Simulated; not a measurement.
# Ta3N: normal modes

The task, for Ta3N: relax the cell and compute the harmonic modes.

Program: an electronic-structure code. Level of theory: DFT r2SCAN, scalar-relativistic, plane waves, PAW. These are calculated values, not measurements.

1 further run of the same task is left out (set aside as unsound or not needed). Runs told in other sessions of the task aren't counted.

### 1 The starting structure

The structure is trigonal, space group P-3m1 (No. 164). The conventional cell has a = 3.032 Å, b = 3.032 Å, c = 7.524 Å, α = 90.00°, β = 90.00°, γ = 120.00°. Ta (site symmetry -3m) is surrounded by 12 Ta at 3.01 to 3.03 Å. Around Ta (site symmetry 3m) lie 3 N at 2.19 Å. N (site symmetry -3m) is surrounded by 6 Ta at 2.19 Å.

Coordinates:

```
Ta N
1.0
     3.03222    0.00000    0.00000
    -1.51611    2.62598    0.00000
     0.00000    0.00000    7.52414
Ta N
3 1
Direct
  0.00000 0.00000 0.50000
  0.33333 0.66667 0.17393
  0.66667 0.33333 0.82607
  0.00000 0.00000 0.00000
```

Source of the structure: the Materials Project (structure only).

### 2 Quick check of gap, pressure and forces

Contents of input.yaml:

```yaml
crystal:
  lattice:
    - [3.0322239879, 0.0, 0.0]
    - [-1.516111994, 2.6259830035, 0.0]
    - [0.0, 0.0, 7.524137]
  atoms:
    - { symbol: Ta, position: [0.0, 0.0, 0.5] }
    - { symbol: Ta, position: [0.33333333, 0.66666667, 0.17393] }
    - { symbol: Ta, position: [0.66666667, 0.33333333, 0.82607] }
    - { symbol: "N", position: [0.0, 0.0, 0.0] }
basis:
  ecutwfc: 500
kpoints:
  mp_grid: { grid: [6, 6, 4] }
hamiltonian:
  xc: r2scan
scf:
  occupations: { method: gaussian, width: 0.1 }
output:
  forces: true
  stress: true
  eigenvalues: true
```

Command:

```bash
dft run input.yaml --threads 1 --pin off --max-ram 2560MiB --backend cpu --events-out ev --progress --plain --runs-dir out
```

The log of the run, cut to the lines that bear on the results:

```text
Warning: RAYON_NUM_THREADS=1 ignored (pool sized by the plan → 1); use --threads N
[...]
Pseudopotentials: kind: paw
Pseudopotential: Ta, paw, valence charge 13, recommended cutoff 500 eV (meta_gga), Ta.paw
Pseudopotential: N, paw, valence charge 5, recommended cutoff 500 eV (meta_gga), N.paw
Functional definition: r2SCAN
[...]
Crystal: 4 atoms, lattice volume = 59.911 Å³
Basis set: ecut = 500 eV, 1539 PW (Γ), exchange–correlation on 96×96×240 points (64 copies of the dense FFT grid, shifted against one another)
Bands: 27, of which v1, the nominal top of the filled ones, is band 22 counted from 1 (21 counted from 0)
Symmetry: 12 space group operations
[...]
SCF converged after 9 iterations
Free energy (F): -30219.919598 eV
[...]
E sigma→0 (E₀):  -30219.913409 eV
Entropy (-TS):   -0.012378 eV (-3.094 meV/atom)
Fermi energy:    18.867528 eV
[...]
--- Forces (eV/Å), atoms counted from 1 ---
  atom   1  Ta    -0.00000000     0.00000000     0.00000000
  atom   2  Ta     0.00000000     0.00000000    -0.02608776
  atom   3  Ta    -0.00000000     0.00000000     0.02608776
  atom   4  N      0.00000000     0.00000000     0.00000000
[...]
--- Stress (GPa, compression-positive) ---
       -5.148432       0.000000      -0.000000
        0.000000      -5.148432      -0.000000
       -0.000000      -0.000000       0.052826
  P = ⅓ Tr σ = -3.4147 GPa (-34.147 kbar)
--- Band table (eV; the first three rows and the last of 24) ---
[... band rows left out ...]
[...]
```

Run time: 13 s. Hardware: 1 thread of Intel Xeon at 2.50GHz (Skylake/Cascade Lake), shared host; peak memory 0.52 GiB.

From the probe: pressure -3.4 GPa, largest force 0.03 eV/Å, gap on this mesh none (metal). The gap decides the next run's mesh: 18×18×6 points.

[end of part 1 of 3]
